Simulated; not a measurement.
# Te4Pt3: Cl on a Te site, part 4 of 4

Aim: put Cl on a Te site into a supercell of Te4Pt3 (R-3m host), relax it, and see where its spin, its levels and any extra charge sit.

DFT PBE, scalar-relativistic, plane waves, PAW.

## 6. Charge state +1 at the neutral geometry

A uniform background compensates the charge; no finite-size correction is applied.

File input.yaml:

```yaml
crystal:
  lattice:
    - [0.0, -6.907419, 1.0e-06]
    - [-11.964, 0.0, 0.0]
    - [0.0, 2.302473, -11.796667]
  atoms:
    - { symbol: Cl, position: [0.5469409692, 0.6665303169, 0.6710511237], spin: 0.2 }
    - { symbol: Te, position: [0.0575462328, 0.8307569318, 0.6649635022] }
    - { symbol: Te, position: [0.5608882379, 0.3361483951, 0.6630394197] }
    - { symbol: Te, position: [0.0574235913, 0.5025141882, 0.6649411103] }
    - { symbol: Te, position: [0.5608185283, -0.0028188558, 0.6629914098] }
    - { symbol: Te, position: [0.0633471227, 0.1666466397, 0.6660323185] }
    - { symbol: Te, position: [0.4336108927, 0.6666159356, 0.3429155299] }
    - { symbol: Te, position: [0.9406207304, 0.8361630155, 0.3340319861] }
    - { symbol: Te, position: [0.4478427498, 0.3323034052, 0.3332865484] }
    - { symbol: Te, position: [0.9405518921, 0.4970990965, 0.3340127468] }
    - { symbol: Te, position: [0.4478546321, 0.0008827915, 0.3332852751] }
    - { symbol: Te, position: [0.9562066363, 0.1666047338, 0.3361197804] }
    - { symbol: Te, position: [0.7070106039, 0.6666425844, 0.1158860034] }
    - { symbol: Te, position: [0.2057290896, 0.8342924711, 0.1163876058] }
    - { symbol: Te, position: [0.7035486527, 0.334034109, 0.1152345018] }
    - { symbol: Te, position: [0.2057129293, 0.4989818659, 0.1163755528] }
    - { symbol: Te, position: [0.7035858238, -0.0007702536, 0.1152124972] }
    - { symbol: Te, position: [0.2035926641, 0.1666347134, 0.1168570985] }
    - { symbol: Te, position: [0.2928375641, 0.6666392101, 0.8823408342] }
    - { symbol: Te, position: [0.7946108971, 0.8352559222, 0.8817745966] }
    - { symbol: Te, position: [0.2910230265, 0.3342069491, 0.8828811986] }
    - { symbol: Te, position: [0.7946072836, 0.4980266109, 0.8817940504] }
    - { symbol: Te, position: [0.2910795479, -0.000931856, 0.8828660815] }
    - { symbol: Te, position: [0.7924345032, 0.1666143912, 0.8821446319] }
    - { symbol: Pt, position: [-0.0002929751, 0.6666348016, -0.001432608] }
    - { symbol: Pt, position: [0.5002748771, 0.8325942749, -0.0008047004] }
    - { symbol: Pt, position: [-0.0021110081, 0.3327106174, -0.0006845141] }
    - { symbol: Pt, position: [0.5002704688, 0.5006725923, -0.0007978986] }
    - { symbol: Pt, position: [-0.0020600887, 0.0005441148, -0.000692562] }
    - { symbol: Pt, position: [0.4978486816, 0.1666350962, -0.0013514843] }
    - { symbol: Pt, position: [0.8481835669, 0.6666372917, 0.5613634463], spin: 0.2 }
    - { symbol: Pt, position: [0.3561587328, 0.8318960113, 0.5608894128], spin: 0.2 }
    - { symbol: Pt, position: [0.860396048, 0.3335003491, 0.5626574044] }
    - { symbol: Pt, position: [0.3560608162, 0.5013003806, 0.56085144], spin: 0.2 }
    - { symbol: Pt, position: [0.8604537063, -0.0002298797, 0.5626930387] }
    - { symbol: Pt, position: [0.3627365694, 0.166661782, 0.5626919717] }
    - { symbol: Pt, position: [0.1314188785, 0.6666081001, 0.4411883056] }
    - { symbol: Pt, position: [0.6444780006, 0.8340249164, 0.4381476782] }
    - { symbol: Pt, position: [0.1532352473, 0.3351316182, 0.4413586692] }
    - { symbol: Pt, position: [0.6444154919, 0.4992034735, 0.4381243283] }
    - { symbol: Pt, position: [0.1533524147, -0.0019278502, 0.4414208607] }
    - { symbol: Pt, position: [0.6512229207, 0.1666033318, 0.4381780142] }
magnetization:
  spin_polarized: true
total_charge: 1
basis:
  ecutwfc: 420
  fft_grid_basis: typed
kpoints:
  mp_grid: { grid: [2, 1, 1] }
hamiltonian:
  xc: pbe
  pseudopotentials: { kind: paw }
scf:
  occupations: { method: gaussian, width: 0.05 }
output:
  forces: true
  stress: false
  eigenvalues: true
  bader: true
  write_density: true
  volumetric_format: npy
  populations: true
```

Command:

```
$ dft run input.yaml --threads 8 --pin off --max-ram 16384MiB --backend cpu --events-out ev --progress --plain --runs-dir out
```

The log of the run:

```text
Warning: RAYON_NUM_THREADS=8 ignored (pool sized by the plan → 8); use --threads N
[... 10 set-up lines as earlier in the session ...]
Crystal: 42 atoms, lattice volume = 974.881 Å³
Basis set: ecut = 420 eV, 19017 PW (Γ), exchange–correlation on 96×160×162 points (8 copies of the dense FFT grid, shifted against one another)
Bands: 420, of which v1, the nominal top of the filled ones, is band 349 counted from 1 (348 counted from 0)
[... 2 set-up lines as earlier in the session ...]
Magnetic group: BNS 1.1 (UNI 1), of the structure as read, at distance tolerance 9.9e-5 Å
k-points: 2
[... 8 set-up lines as earlier in the session ...]
Starting moments: Σ|m| = 0.8 μB on 4 of 42 sites
[... 2 set-up lines as earlier in the session ...]
SCF iter   1: F=—  HF=-387067.868207 eV  |F-HF|=—  |Δ(HF+E_count)|=         —  Δρ=2.75e-2 (↑2.75e-2 ↓2.62e-2)  dr2=5.39e1  dr2_m=3.81e-2  M=0.150 μB ∫|m|=0.174 μB  β_m=0.30  ethr=3.10e-3  ⟨swp⟩=6.0  Hψ=6117  notcnv=0  defer=34
Mixer restart at iter 1: flushing history
preconditioner: auto → Kerker (q_TF=auto, 2.581 Å⁻¹)  [metal: Δε(μ)=0.012 eV  Ē_g=8.732 eV  σ=0.050 eV  W_gap=0.13  n_scr=276 (ndim 8)  ℏωp=21.4 eV  f_vac=0.006  D(μ)=29.06/eV (n_scr^D=216)]
spin=Collinear: Kerker preconditioning applied to the charge; magnetization (m = ρ↑ − ρ↓) channel mixes plain (no charge-response kernel on spin).
SCF iter   2: F=—  HF=-387064.972010 eV  |F-HF|=—  |Δ(HF+E_count)|=    2.90e0  Δρ=1.86e-2 (↑1.86e-2 ↓1.76e-2)  dr2=3.41e1  dr2_m=2.01e-2  M=0.125 μB ∫|m|=0.145 μB  β_m=0.58  ethr=3.10e-3  ⟨swp⟩=2.0  Hψ=1956  notcnv=0  defer=199
SCF iter   3: F=—  HF=-387061.316972 eV  |F-HF|=—  |Δ(HF+E_count)|=    3.66e0  Δρ=4.84e-3 (↑4.84e-3 ↓4.81e-3)  dr2=7.27e0  dr2_m=6.66e-4  M=0.051 μB ∫|m|=0.063 μB  β_m=0.69  ethr=3.10e-3  ⟨swp⟩=2.0  Hψ=2356  notcnv=0  defer=256
SCF iter   4: F=—  HF=-387060.769422 eV  |F-HF|=—  |Δ(HF+E_count)|=   5.48e-1  Δρ=2.73e-3 (↑2.73e-3 ↓2.69e-3)  dr2=8.52e-1  dr2_m=1.11e-4  M=0.020 μB ∫|m|=0.025 μB  β_m=0.85  ethr=1.04e-3  ⟨swp⟩=2.5  Hψ=1964  notcnv=0  defer=252
SCF iter   5: F=—  HF=-387060.870564 eV  |F-HF|=—  |Δ(HF+E_count)|=   1.01e-1  Δρ=1.32e-3 (↑1.32e-3 ↓1.31e-3)  dr2=2.21e-1  dr2_m=2.20e-6  M=0.012 μB ∫|m|=0.014 μB  β_m=0.84  ethr=1.22e-4  ⟨swp⟩=2.0  Hψ=2360  notcnv=0  defer=252
SCF iter   6: F=—  HF=-387060.850751 eV  |F-HF|=—  |Δ(HF+E_count)|=   1.98e-2  Δρ=6.15e-4 (↑6.12e-4 ↓6.15e-4)  dr2=3.58e-2  dr2_m=5.13e-7  M=0.008 μB ∫|m|=0.009 μB  β_m=0.88  ethr=3.16e-5  ⟨swp⟩=2.0  Hψ=2330  notcnv=0  defer=252
preconditioner: auto → Resta (q_TF=auto, 2.581 Å⁻¹)  ε∞=6.9  [insulator: Δε(μ)=0.127 eV  Ē_g=8.807 eV  σ=0.050 eV  W_gap=0.57  n_scr=276 (ndim 8)  ℏωp=21.4 eV  f_vac=0.014  D(μ)=30.71/eV (n_scr^D=228)  ε∞_Penn≈6.9]
spin=Collinear: Resta preconditioning applied to the charge; magnetization (m = ρ↑ − ρ↓) channel mixes plain (no charge-response kernel on spin).
SCF iter   7: F=—  HF=-387060.856800 eV  |F-HF|=—  |Δ(HF+E_count)|=   6.05e-3  Δρ=2.91e-4 (↑2.91e-4 ↓2.91e-4)  dr2=6.77e-3  dr2_m=7.10e-8  M=0.005 μB ∫|m|=0.006 μB  β_m=0.93  ethr=5.13e-6  ⟨swp⟩=2.0  Hψ=2926  notcnv=0  defer=252
SCF iter   8: F=—  HF=-387060.859051 eV  |F-HF|=—  |Δ(HF+E_count)|=   2.25e-3  Δρ=2.25e-4 (↑2.25e-4 ↓2.25e-4)  dr2=7.54e-3  dr2_m=2.45e-8  M=0.004 μB ∫|m|=0.004 μB  β_m=0.78  ethr=9.69e-7  ⟨swp⟩=2.0  Hψ=2934  notcnv=0  defer=252
SCF iter   9: F=—  HF=-387060.858634 eV  |F-HF|=—  |Δ(HF+E_count)|=   4.17e-4  Δρ=8.24e-5 (↑8.24e-5 ↓8.20e-5)  dr2=8.42e-4  dr2_m=1.98e-8  M=0.003 μB ∫|m|=0.003 μB  β_m=0.74  ethr=9.69e-7  ⟨swp⟩=2.0  Hψ=1918  notcnv=0  defer=252
SCF iter  10: F=—  HF=-387060.858649 eV  |F-HF|=—  |Δ(HF+E_count)|=   1.46e-5  Δρ=3.53e-5 (↑3.52e-5 ↓3.53e-5)  dr2=9.16e-5  dr2_m=6.53e-9  M=0.002 μB ∫|m|=0.002 μB  β_m=0.73  ethr=1.21e-7  ⟨swp⟩=2.0  Hψ=1838  notcnv=0  defer=252
SCF iter  11: F=—  HF=-387060.858670 eV  |F-HF|=—  |Δ(HF+E_count)|=   2.16e-5  Δρ=1.87e-5 (↑1.87e-5 ↓1.86e-5)  dr2=2.43e-5  dr2_m=4.21e-9  M=0.002 μB ∫|m|=0.002 μB  β_m=0.69  ethr=1.31e-8  ⟨swp⟩=2.0  Hψ=2218  notcnv=0  defer=252
SCF iter  12: F=—  HF=-387060.858678 eV  |F-HF|=—  |Δ(HF+E_count)|=   7.31e-6  Δρ=6.63e-6 (↑6.54e-6 ↓6.63e-6)  dr2=3.59e-6  dr2_m=2.69e-9  M=0.001 μB ∫|m|=0.001 μB  β_m=0.75  ethr=3.48e-9  ⟨swp⟩=2.0  Hψ=2330  notcnv=0  defer=252
SCF iter  13: F=—  HF=-387060.858680 eV  |F-HF|=—  |Δ(HF+E_count)|=   1.96e-6  Δρ=3.53e-6 (↑3.53e-6 ↓3.50e-6)  dr2=1.52e-6  dr2_m=1.56e-9  M=0.001 μB ∫|m|=0.001 μB  β_m=0.79  ethr=5.14e-10  ⟨swp⟩=2.0  Hψ=2330  notcnv=0  defer=252
SCF iter  14: F=—  HF=-387060.858680 eV  |F-HF|=—  |Δ(HF+E_count)|=   3.43e-7  Δρ=2.32e-6 (↑2.32e-6 ↓2.21e-6)  dr2=5.74e-7  dr2_m=8.60e-10  M=0.001 μB ∫|m|=0.001 μB  β_m=0.72  ethr=2.18e-10  ⟨swp⟩=2.0  Hψ=2232  notcnv=0  defer=252
SCF iter  15: F=—  HF=-387060.858680 eV  |F-HF|=—  |Δ(HF+E_count)|=   6.67e-8  Δρ=1.39e-6 (↑1.39e-6 ↓1.38e-6)  dr2=1.81e-7  dr2_m=5.01e-10  M=0.001 μB ∫|m|=0.001 μB  β_m=0.71  ethr=8.22e-11  ⟨swp⟩=2.0  Hψ=2190  notcnv=0  defer=252
SCF iter  16: F=-387060.858680 eV  HF=-387060.858680 eV  |F-HF|=1.82e-8  |Δ(HF+E_count)|=   2.33e-9  Δρ=6.87e-7 (↑6.79e-7 ↓6.87e-7)  dr2=3.22e-8  dr2_m=3.20e-10  M=0.000 μB ∫|m|=0.001 μB  ethr=1.43e-11  ⟨swp⟩=12.5  Hψ=8217  notcnv=0
SCF 1 converged in 16 iterations: F = -387060.858680 eV  dr2 = 3.22e-8
WARN: the starting moments were not kept: the SCF closed with an absolute magnetisation of 5.3e-4 μB, where they sum to 0.8 μB in size (4 sites). That is at most 0.1 of that sum. Measured as dr2_m measures the in/out step, that magnetisation stands 3.4e-9 eV from none, at or under the dr2_threshold of 1.0e-7 eV: it is no larger than a step whose dr2_m would equal this threshold. The system may hold no moment; this SCF shows only that its start led to no more than that. To try another start: raise the starting moments (crystal.atoms[].spin, magnetization.per_species, magnetization.initial_magnetization, or on a non-collinear deck that types none of these the spinor_matrix: blocks that start its atoms; where the total moment is fixed, keep their sum and leave initial_magnetization as it is; typed ones take the place of any that the run laid by itself, positive ones on a crystal's lanthanoids without a Hubbard term where scf.initial_density.shell_occupations: [] is typed) or, if the notice of its spin-set hold's release reads "site moments contracting" or "site moments show no strong build", lengthen the hold (scf.mixing.spin_hold: { on: { confirm: 4 } }). Each may lead to a state that holds a moment. A second SCF, from the converged charge density, with the starting moments and any scf.initial_density.shell_occupations laid on it anew, would have followed, and was not run: the deck does not ask for one (magnetization.retry_lost_moments is false, the default). To let it run, set magnetization.retry_lost_moments: true and run the deck again, where that key's refused combinations let it; where memory then withholds it, that run's warning says so.
SCF converged after 16 iterations
Magnetization: 0.0005 μB (349.0002 up, 348.9998 down)
Absolute magnetization: 0.0005 μB (∫|ρ↑−ρ↓|, with the PAW one-centre terms)
Spin contamination: 0.0000 ħ² per cell (⟨S²⟩ above its minimum at these occupations)
Per-site moments (μB) at R_I (Å): [(1.3544245868591982e-5, 1.0702336717188907), (1.7069095476856007e-5, 1.0762534101402186), (1.709977608330339e-6, 1.0671761310560082), (1.69511630510431e-5, 1.0760633769706827), (1.7067664405170773e-6, 1.067238416279676), (1.009473226107203e-5, 1.0759472993529227), (9.420817753410041e-6, 1.0674806833470998), (3.167499932523252e-6, 1.0702603307028353), (1.6568118863408985e-5, 1.0727458212275596), (3.1615344991792788e-6, 1.0702299099046366), (1.649470492700378e-5, 1.0726948381008947), (1.0027252606635532e-5, 1.080238669154928), (2.3390792188770746e-6, 1.1044046675454262), (1.0692616087265738e-6, 1.1085313406742356), (3.8031675934114818e-6, 1.1023080739935567), (1.0671405093801683e-6, 1.1084972237022928), (3.781301613366736e-6, 1.1023049606168989), (6.929616253637998e-6, 1.106363133577984), (1.0475368615158925e-5, 1.1018385305172471), (1.5197875458894325e-6, 1.1005753424543483), (7.705633541228568e-7, 1.1025602537556916), (1.5086031366185066e-6, 1.1005955288963543), (7.583758553833089e-7, 1.1025967150135894), (1.4852392933585847e-6, 1.1053026634657035), (4.917863882858732e-6, 1.1018385305172471), (1.002235739426035e-6, 1.1023049606168989), (1.0552403101775055e-6, 1.1005955288963543), (1.008787584675747e-6, 1.1023080739935567), (1.0541118958451318e-6, 1.1005753424543483), (4.385504945931188e-6, 1.1063164456692902), (1.3603570173353903e-5, 1.0760633769706827), (1.741280783437528e-5, 1.0705520744471415), (8.543175276539652e-6, 1.0671761310560082), (1.735358292641042e-5, 1.0702336717188907), (8.604899053266202e-6, 1.067238416279676), (1.0257170269130111e-5, 1.0759472993529227), (8.68243191298767e-6, 1.0674806833470998), (1.072239898408568e-5, 1.0702603307028353), (8.163402142128479e-6, 1.0790075257731542), (1.0761289030396214e-5, 1.0702299099046366), (8.163820408313484e-6, 1.0789477035257087), (1.11902909689258e-5, 1.0768109424092995)]
Free energy (F): -387060.858680 eV
Harris-Foulkes:  -387060.858680 eV  (|F-HF|=1.82e-8)
Internal energy: -387060.820359 eV  (E = F + TS)
E sigma→0 (E₀):  -387060.839519 eV
Entropy (-TS):   -0.038321 eV (-0.912 meV/atom)
Fermi energy:    13.987202 eV
--- Per-component energies (eV) ---
  E_band       = -9580.660150
  E_kinetic    = 15818.989091
  E_local      = -69067.470353  (includes V_loc(G=0)·N_el)
  E_nonlocal   = -3520.794307
  E_hartree    = 34559.672415
  E_xc         = -7686.756391
  E_vxc        = -7981.434878  (∫ρ·V_xc dr)
  E_paw        = -278075.739000  (= ΣΔE_a)
  E_vpaw       = -13949.281515  (= ΣTr[D̂ρ^β])
  E_aug_tail   = -0.000465  (compensation charges beyond the density's cutoff)
  E_ewald      = -79088.721348
  E_smearing   = -0.038321  (= −TS)
  E_closure    = -0.000000  (closes the sum)
  E_deformation_potential = 19.076366  (in the stress; not in F)
  Σ components = -387060.858680   (vs F -387060.858680, Δ=0.00e0)
--- Forces (eV/Å), atoms counted from 1 ---
  atom   1  Cl    -0.00337688    -0.05730196     0.09665356
  atom   2  Te    -0.02194742    -0.02291687     0.03877499
  atom   3  Te    -0.01263835    -0.01109195     0.00560587
  atom   4  Te     0.02413181    -0.02742202     0.03811056
  atom   5  Te     0.01755277    -0.01399903     0.00490762
  atom   6  Te    -0.00012057    -0.00773718     0.00107453
  atom   7  Te    -0.00112825     0.07955048     0.04182949
  atom   8  Te     0.00762773    -0.02338525     0.02359361
  atom   9  Te    -0.03230703     0.07027188    -0.03091219
  atom  10  Te    -0.00651086    -0.02491297     0.02364141
  atom  11  Te     0.03028809     0.06897264    -0.02985019
  atom  12  Te     0.00327543     0.04427903    -0.05380458
  atom  13  Te     0.00092531    -0.01619305     0.06116858
  atom  14  Te    -0.00782983     0.01001369     0.04721859
  atom  15  Te    -0.00237927    -0.06316234     0.03737836
  atom  16  Te     0.00865357     0.01104789     0.04652117
  atom  17  Te     0.00223730    -0.06202685     0.03618376
  atom  18  Te     0.00056328    -0.05909936     0.05295661
  atom  19  Te     0.00050156    -0.01394217    -0.05825010
  atom  20  Te    -0.02600901     0.02917575    -0.03438140
  atom  21  Te     0.00041668    -0.01693491    -0.06675212
  atom  22  Te     0.02853777     0.02942343    -0.03456082
  atom  23  Te     0.00016208    -0.01527870    -0.06716478
  atom  24  Te    -0.00136631     0.04500734    -0.01618123
  atom  25  Pt    -0.00117208    -0.02012136     0.00205952
  atom  26  Pt     0.00130630     0.02907005     0.01656369
  atom  27  Pt     0.00647826     0.00288639    -0.03124848
  atom  28  Pt    -0.00259130     0.03004973     0.01693587
  atom  29  Pt    -0.00748746     0.00386044    -0.03115786
  atom  30  Pt    -0.00002654     0.01610916    -0.05864487
  atom  31  Pt     0.00070417     0.05271475     0.02645029
  atom  32  Pt     0.08541170    -0.00174197    -0.00735091
  atom  33  Pt    -0.01896105    -0.04223508     0.05359446
  atom  34  Pt    -0.08496965    -0.00041995    -0.00716288
  atom  35  Pt     0.02212190    -0.04185334     0.05417871
  atom  36  Pt     0.00056466    -0.03488775     0.05079731
  atom  37  Pt    -0.00191469     0.01955549    -0.04573760
  atom  38  Pt    -0.04943291    -0.01050933    -0.08105576
  atom  39  Pt    -0.04358291     0.00309672     0.00291138
  atom  40  Pt     0.04809483    -0.01137969    -0.08200099
  atom  41  Pt     0.03691255     0.00608579     0.00521065
  atom  42  Pt    -0.00071522     0.04737468    -0.04814542
  max |Σ_I F_I| component: 4.16e-5 eV/Å
--- Band table (eV) ---
[... 4 lines left out ...]
--- Löwdin populations: 42 sites ---
  site symbol       q [e]    m [muB]
     0     Cl      7.3498     0.0000
     1     Te     15.8745     0.0000
     2     Te     15.8325     0.0000
     3     Te     15.8745     0.0000
     4     Te     15.8324     0.0000
     5     Te     15.8776     0.0000
     6     Te     15.8932     0.0000
     7     Te     15.8546     0.0000
     8     Te     15.8669     0.0000
     9     Te     15.8544     0.0000
    10     Te     15.8669     0.0000
    11     Te     15.9242     0.0000
    12     Te     15.9548     0.0000
    13     Te     15.9413     0.0000
    14     Te     15.9329     0.0000
    15     Te     15.9413     0.0000
    16     Te     15.9328     0.0000
    17     Te     15.9624     0.0000
    18     Te     15.9123     0.0000
    19     Te     15.9152     0.0000
    20     Te     15.9363     0.0000
    21     Te     15.9149     0.0000
    22     Te     15.9362     0.0000
    23     Te     15.9504     0.0000
    24     Pt     17.7684     0.0000
    25     Pt     17.7664     0.0000
    26     Pt     17.7542     0.0000
    27     Pt     17.7664     0.0000
    28     Pt     17.7541     0.0000
    29     Pt     17.7791     0.0000
    30     Pt     17.8785     0.0000
    31     Pt     17.8497     0.0000
    32     Pt     17.8788     0.0000
    33     Pt     17.8496     0.0000
    34     Pt     17.8789     0.0000
    35     Pt     17.8807     0.0000
    36     Pt     17.8388     0.0000
    37     Pt     17.8848     0.0000
    38     Pt     17.8449     0.0000
    39     Pt     17.8847     0.0000
    40     Pt     17.8447     0.0000
    41     Pt     17.8848     0.0000
  spilling = 0.005559 (of n_electrons = 698.000000)
--- Bader charges: 42 sites ---
  site symbol  charge [e]  shift [e]    m [muB]
     0     Cl     -0.4321     0.0008     0.0000
     1     Te      0.4014     0.0013     0.0000
     2     Te      0.4449     0.0014     0.0000
     3     Te      0.4015     0.0013     0.0000
     4     Te      0.4450     0.0014     0.0000
     5     Te      0.4076     0.0012     0.0000
     6     Te      0.4097     0.0014     0.0000
     7     Te      0.4219     0.0012     0.0000
     8     Te      0.4101     0.0013     0.0000
     9     Te      0.4220     0.0012     0.0000
    10     Te      0.4100     0.0013     0.0000
    11     Te      0.3503     0.0012     0.0000
    12     Te      0.2700     0.0005     0.0000
    13     Te      0.2799     0.0003     0.0000
    14     Te      0.2844     0.0005     0.0000
    15     Te      0.2799     0.0003     0.0000
    16     Te      0.2845     0.0005     0.0000
    17     Te      0.2575     0.0004     0.0000
    18     Te      0.3259     0.0005     0.0000
    19     Te      0.3232     0.0004     0.0000
    20     Te      0.2815     0.0004     0.0000
    21     Te      0.3234     0.0004     0.0000
    22     Te      0.2816     0.0004     0.0000
    23     Te      0.2760     0.0004     0.0000
    24     Pt     -0.4621     0.0007     0.0000
    25     Pt     -0.4741     0.0008     0.0000
    26     Pt     -0.4698     0.0010     0.0000
    27     Pt     -0.4740     0.0008     0.0000
    28     Pt     -0.4698     0.0010     0.0000
    29     Pt     -0.4670     0.0007     0.0000
    30     Pt     -0.1977     0.0007     0.0000
    31     Pt     -0.1812     0.0012     0.0000
    32     Pt     -0.3696     0.0013     0.0000
    33     Pt     -0.1810     0.0012     0.0000
    34     Pt     -0.3696     0.0013     0.0000
    35     Pt     -0.3632     0.0012     0.0000
    36     Pt     -0.3210     0.0015     0.0000
    37     Pt     -0.3763     0.0013     0.0000
    38     Pt     -0.3243     0.0013     0.0000
    39     Pt     -0.3763     0.0013     0.0000
    40     Pt     -0.3241     0.0013     0.0000
    41     Pt     -0.3588     0.0012     0.0000
  estimated error of the sums over rays = 6.1e-4 e
```

Run time: 2.3 min. Hardware: 8 threads of Intel Xeon Platinum 8259CL at 2.50GHz (Skylake/Cascade Lake), shared host; peak memory 5.8 GiB.

Change of density from the neutral defect, for each electron.

Change of density from the neutral defect, for each electron in a lattice plane of the grid's cell (edges 6.91 and 12.02 Å, at 0.667 of the third edge), which holds Cl and Te and Pt.

Values in 10⁻³ e/Å³, 12 rows by 6 columns:
```
-1 -0.32 -3.24 -1.98 -0.27 -0.73
-0.13 -6.12 -1.18 -0.79 -0.42 -0.47
-0.20 -0.27 -0.90 -1.84 -2.97 -0.33
-0.32 -0.34 -0.80 -6.02 -1.25 -1.46
 0.08 -0.53 -0.85 -2.36 -0.30 -3.60
-1.25 -3.02 -1.04 -0.60 -3.38 -2.33
-0.14 -3.03 -0.15 -0.73 -1.22 -0.62
-0.80 -0.97 -0.88 -0.21 -0.50 -0.56
-0.69 -0.57 -0.98 -0.98 -0.61 -0.74
-0.54 -0.42 -0.58 -0.95 -1.72 -2.98
-1.20 -1.05 -0.32 -0.72 -1.45 -0.81
-1.78 -0.82 -1.85 -1.22 -1.20 -0.59
```
Columns run along the first of these edges and rows up along the second, over one cell in 6 and 12 even steps from the bottom left corner. Atoms in the plane (fractional): Cl at (0.55, 0.67), Te at (0.43, 0.34), Te at (0.71, 0.12), Te at (0.29, 0.88), Pt at (1.00, 1.00), Pt at (0.85, 0.56), Pt at (0.13, 0.44).

Where does the charge come from or go?

- The hole is spread through the supercell, as for a shallow or band-like state: about 10 % lies on the atoms within 3.2 Å of the site, which are 10 % of all atoms.
- Neither charge state has a moment in this calculation.

## 7. Results

This closing draws on all 4 parts.

| quantity | value |
| --- | --- |
| gap of the perfect supercell on its mesh | 0.05 eV |
| neutral defect | moment 0.00 μB, largest force 0.06 eV/Å |
| charge +1 | moment 0.00 μB, largest force 0.11 eV/Å |

What this shows: The state is spread through the supercell, as for a shallow or band-like state: about 10 % lies on the atoms within 3.2 Å of the site, which are 10 % of all atoms. Its character is Te 5p (70 %) and Pt 5d (25 %). The hole is spread through the supercell, as for a shallow or band-like state: about 10 % lies on the atoms within 3.2 Å of the site, which are 10 % of all atoms. Neither charge state has a moment in this calculation. In a cell this small the defect feels its images, so levels broaden into bands. These runs have no spin-orbit coupling; with Pt, Te it would split and shift bands.
